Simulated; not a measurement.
# C3H9NSi: one molecule under many settings, part 2 of 2

Gaussian basis; the settings change from run to run.

## 9. wB97/def2-TZVP

This run has finite nuclei.

The input, in.yaml:

```yaml
crystal:
  periodic: [false, false, false]
  atoms:
    - {symbol: C, position_ang: [-1.926928, 0.083857, 1.290031]}
    - {symbol: Si, position_ang: [-0.859967, 1.344248, 0.334757]}
    - {symbol: N, position_ang: [0.370441, 0.332328, -0.310895]}
    - {symbol: C, position_ang: [0.561794, -1.093109, -0.176987]}
    - {symbol: C, position_ang: [1.404995, 0.939127, -1.123545]}
    - {symbol: H, position_ang: [-2.344849, -0.686650, 0.632231]}
    - {symbol: H, position_ang: [-1.362497, -0.422496, 2.081162]}
    - {symbol: H, position_ang: [-2.763722, 0.604311, 1.762257]}
    - {symbol: H, position_ang: [-0.219631, -1.539167, 0.434369]}
    - {symbol: H, position_ang: [1.531363, -1.314458, 0.286965]}
    - {symbol: H, position_ang: [0.552143, -1.581751, -1.159560]}
    - {symbol: H, position_ang: [2.397159, 0.779287, -0.683394]}
    - {symbol: H, position_ang: [1.415112, 0.511299, -2.133763]}
    - {symbol: H, position_ang: [1.231584, 2.013975, -1.204729]}
basis:
  gaussian: {orbitals: def2-TZVP, nuclear_model: gaussian}
hamiltonian: {xc: {name: wB97}}
output: {forces: true}
```

On the command line:

```console
dft run in.yaml --threads 4 --pin off --events-out ev --progress --plain --max-ram 10444MiB
```

The program printed, cut to the lines that bear on the results:

```text
Functional definition: wB97
  name "wB97"
  cite "Chai & Head-Gordon, J. Chem. Phys. 128, 084106 (2008) doi:10.1063/1.2834918"
  cite "Becke, J. Chem. Phys. 107, 8554 (1997) doi:10.1063/1.475007"
[...]
  # The coefficients of nought are those of the uniform gas.
[...]
      + integral(e_c_pw_opposite_spin*poly(b97_u_opposite, 1, cos1, cos2, cos3, cos4))
1343 factors; their error is unknown
485 factors; integrals over basis functions are off by at most 1.7e-5 eV
[...]
mean field -12625.77708502 eV, -463.9887498155 hartree, gradient 4.2e-5 eV, S^2 0.000000; 0 other end points of the search recorded, 0 dependent functions left out
[...]
reference -12625.77707326 eV, -463.9887493834 hartree; 24, 24 occupied and 191, 191 virtual orbitals, 1343 factors
Total energy: -12625.77707326 eV, -463.9887493834 hartree
[...]
Atom 4 at     1.404995     0.939127    -1.123545 Å, force     0.153446     0.053396    -0.113785 eV/Å
Atom 5 at    -2.344849    -0.686650     0.632231 Å, force     0.008113    -0.000683     0.001736 eV/Å
Atom 6 at    -1.362497    -0.422496     2.081162 Å, force     0.002853    -0.001793    -0.007111 eV/Å
Atom 7 at    -2.763722     0.604311     1.762257 Å, force    -0.017974    -0.005999     0.013500 eV/Å
Atom 8 at    -0.219631    -1.539167     0.434369 Å, force    -0.028262    -0.038794     0.026321 eV/Å
Atom 9 at     1.531363    -1.314458     0.286965 Å, force     0.012164     0.001582     0.014611 eV/Å
Atom 10 at     0.552143    -1.581751    -1.159560 Å, force    -0.008689    -0.004157    -0.016378 eV/Å
Atom 11 at     2.397159     0.779287    -0.683394 Å, force     0.017406     0.000052     0.010117 eV/Å
Atom 12 at     1.415112     0.511299    -2.133763 Å, force    -0.002472    -0.005421    -0.019129 eV/Å
Atom 13 at     1.231584     2.013975    -1.204729 Å, force     0.031549     0.026969    -0.026368 eV/Å
Dipole moment:     0.186307    -0.384089    -0.055132 e Å
```

Run time: 6.5 s. Hardware: 4 threads of Arm Neoverse V2, shared host; peak memory 0.64 GiB.

Largest force 0.324 eV/Å, dipole 2.07 D.

## 10. PBE-QIDH/aug-pcseg-2

Set apart from the defaults: the search for lower states set to full.

in.yaml, as its differences from that of step 9:

```diff
@@ -18,4 +18,5 @@
 basis:
-  gaussian: {orbitals: def2-TZVP, nuclear_model: gaussian}
-hamiltonian: {xc: {name: wB97}}
+  gaussian: {orbitals: aug-pcseg-2}
+hamiltonian: {xc: {name: PBE-QIDH}}
+scf: {lower_state_search: full}
 output: {forces: true}
```

The command is unchanged.

The program printed, cut to the lines that bear on the results:

```text
Functional definition: PBE-QIDH
  name "PBE-QIDH"
  cite "Brémond, Sancho-García, Pérez-Jiménez & Adamo, J. Chem. Phys. 141, 031101 (2014) doi:10.1063/1.4890314"
  cite "Perdew, Burke & Ernzerhof, Phys. Rev. Lett. 77, 3865 (1996) doi:10.1103/PhysRevLett.77.3865"
[...]
2630 factors; integrals over basis functions are off by at most 1.1e-3 eV
[...]
mean field -12606.16883566 eV, -463.2681599422 hartree, gradient 9.1e-6 eV, S^2 0.000000; 0 other end points of the search recorded, 0 dependent functions left out
9 core orbitals not correlated: weight in the atoms' cores, before any rotation towards them, 1.000 or more for the frozen orbitals, at most 0.000 for the correlated occupied ones
reference -12606.16885892 eV, -463.2681607973 hartree; 15, 15 occupied and 417, 417 virtual orbitals, 2630 factors
second order -26.19693897 eV of doubles, -0.00000000 eV of singles
[...]
Atom 4 at     1.404995     0.939127    -1.123545 Å, force     0.107801     0.038168    -0.080072 eV/Å
Atom 5 at    -2.344849    -0.686650     0.632231 Å, force     0.080613     0.139125     0.110736 eV/Å
Atom 6 at    -1.362497    -0.422496     2.081162 Å, force    -0.091470     0.093234    -0.144245 eV/Å
Atom 7 at    -2.763722     0.604311     1.762257 Å, force     0.144676    -0.092764    -0.080924 eV/Å
Atom 8 at    -0.219631    -1.539167     0.434369 Å, force     0.134694     0.094652    -0.108638 eV/Å
Atom 9 at     1.531363    -1.314458     0.286965 Å, force    -0.191625     0.066997    -0.088421 eV/Å
Atom 10 at     0.552143    -1.581751    -1.159560 Å, force    -0.004835     0.117945     0.187322 eV/Å
Atom 11 at     2.397159     0.779287    -0.683394 Å, force    -0.208516     0.024426    -0.071943 eV/Å
Atom 12 at     1.415112     0.511299    -2.133763 Å, force    -0.019235     0.076023     0.207702 eV/Å
Atom 13 at     1.231584     2.013975    -1.204729 Å, force     0.034757    -0.202583     0.013868 eV/Å
Dipole moment:     0.203613    -0.388150    -0.066083 e Å
```

Run time: 64 s. Hardware: 4 threads of Arm Neoverse V2, shared host; peak memory 3 GiB.

Largest force 0.226 eV/Å, dipole 2.13 D.

## 11. The runs in one table

```
               level  charge  multiplicity  geometry  functions  energy (eV)    time
    CAM-B3LYP/6-31G*       0             1   relaxed         97   -12621.906   4.4 s
    B2GP-PLYP/STO-3G       0             3   relaxed         38   -12456.970     2 s
       SVWN5/pcseg-2       1             2    shaken        280   -12531.697   3.3 s
 r2SCANh/aug-pcseg-2       0             1    shaken        441   -12622.932    19 s
  revPBE/def2-mTZVPP      -1             2    shaken        153   -12623.260   2.5 s
     CAM-B3LYP/6-31G       0             1   relaxed         67   -12620.198  0.85 s
        r2SCAN/6-31G      -1             2   relaxed         67   -12618.147   1.6 s
      wB97/def2-TZVP       0             1   relaxed        215   -12625.777   6.5 s
PBE-QIDH/aug-pcseg-2       0             1   relaxed        441   -12614.901    64 s
```

## 12. Summary of results

The summary covers parts 1 to 2.

| quantity | value |
| --- | --- |
| runs | 9 |
| quickest | CAM-B3LYP/6-31G, 0.85 s |
| slowest | PBE-QIDH/aug-pcseg-2, 64 s |
| spread of total energies, same state and geometry | 10.9 eV |
| dipole, same state and geometry | 2.07 to 2.27 D |

What this shows: PBE-QIDH/aug-pcseg-2 took 75 times as long as CAM-B3LYP/6-31G. The jobs differ in tasks and options as well as level. Total energies at one charge and spin differ by 11 eV between levels, so only differences within one level mean anything. At the PBE0-D4/def2-TZVP geometry and in the same state, runs without warnings or point charges leave forces up to 0.32 eV/Å (wB97/def2-TZVP), against 3.5 eV/Å where the atoms were moved. At that geometry and state the dipole changes by 10 % between the lowest and highest value.
